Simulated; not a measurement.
**Hf4WF: a trial structure relaxed**

The task: take a trial cell of Hf4WF to zero force and stress.

Computed with an electronic-structure code (DFT PBE, scalar-relativistic, plane waves, PAW, unless a step's input says otherwise).

1 further run of the same task is left out (set aside as unsound or not needed).

## (1) The starting structure

Symmetry: P-6m2, No. 187, hexagonal system. Conventional cell: a = 5.582 Å, b = 5.582 Å, c = 4.090 Å, α = 90.00°, β = 90.00°, γ = 120.00°. Hf (site symmetry -6m2) has 6 Hf at 2.60 Å and 3 F at 3.22 Å and 3 W at 3.22 Å as nearest neighbours. Around Hf (site symmetry mm2) lie 2 W at 2.60 Å and 6 Hf at 2.60 to 2.79 Å and 4 F at 3.46 Å. W (site symmetry -6m2) is surrounded by 9 Hf at 2.60 to 3.22 Å and 3 F at 3.22 Å. F (site symmetry -6m2) is surrounded by 15 Hf at 3.22 to 3.46 Å and 3 W at 3.22 Å.

As a file:

```
Hf W F
1.0
     5.58221    0.00000    0.00000
    -2.79110    4.83433    0.00000
     0.00000    0.00000    4.08958
Hf W F
4 1 1
Cartesian
  0.0000 3.2229 0.0000
  1.3956 4.0287 2.0448
  -1.3956 4.0287 2.0448
  0.0000 1.6114 2.0448
  0.0000 0.0000 0.0000
  2.7911 1.6114 0.0000
```

Recipe of the guess: species swapped into a database cell of YCo4Si (P-6m2, No. 187), with F on the Y sites, Hf on the Co sites and W on the Si sites. Lengths come from tabulated atomic sizes and are only a guess.

## (2) Probe: one point on a coarse mesh

File input.yaml:

```yaml
crystal:
  lattice:
    - [5.58220769, 0.0, 0.0]
    - [-2.79110385, 4.83433367, 0.0]
    - [0.0, 0.0, 4.08957723]
  atoms:
    - { symbol: Hf, position: [0.33333333, 0.66666667, 0.0] }
    - { symbol: Hf, position: [0.66668264, 0.83334132, 0.5] }
    - { symbol: Hf, position: [0.16665868, 0.83334132, 0.5] }
    - { symbol: Hf, position: [0.16665868, 0.33331736, 0.5] }
    - { symbol: W, position: [0.0, 0.0, 0.0] }
    - { symbol: F, position: [0.66666667, 0.33333333, 0.0] }
basis:
  ecutwfc: 420
kpoints:
  mp_grid: { grid: [6, 6, 4] }
hamiltonian:
  xc: pbe
scf:
  occupations: { method: gaussian, width: 0.1 }
  lower_state_search: "off"
output:
  forces: true
  stress: true
  eigenvalues: true
```

Command:

```console
$ dft run input.yaml --threads 1 --pin off --max-ram 2560MiB --backend cpu --events-out ev --progress --plain --runs-dir out
```

The log of the run, cut to the lines that bear on the results:

```text
[...]
SCF converged after 9 iterations
Free energy (F): -74067.937646 eV
[...]
E sigma→0 (E₀):  -74067.922704 eV
Entropy (-TS):   -0.029885 eV (-4.981 meV/atom)
Fermi energy:    19.022467 eV
[...]
--- Forces (eV/Å), atoms counted from 1 ---
  atom   1  Hf    -0.00000000    -0.00000000     0.00000000
  atom   2  Hf     1.13804113     0.65704835    -0.00000000
  atom   3  Hf    -1.13804113     0.65704835     0.00000000
  atom   4  Hf     0.00000000    -1.31409670    -0.00000000
  atom   5  W      0.00000000    -0.00000000    -0.00000000
  atom   6  F      0.00000000     0.00000000     0.00000000
[...]
--- Stress (GPa, compression-positive) ---
       26.799127      -0.000000      -0.000000
       -0.000000      26.799127      -0.000000
       -0.000000      -0.000000      46.244664
  P = ⅓ Tr σ = 33.2810 GPa (332.810 kbar)
--- Band table (eV; the first three rows and the last of 21) ---
[...]
```

Run time: 36 s. Hardware: 1 thread of Arm Neoverse N1, shared host; peak memory 0.43 GiB.

Read-out: pressure 33.3 GPa, largest force 1.31 eV/Å, gap on this mesh none (metal). A guess like this is first relaxed loosely on the coarse mesh.

(Continued in part 2 of 4.)
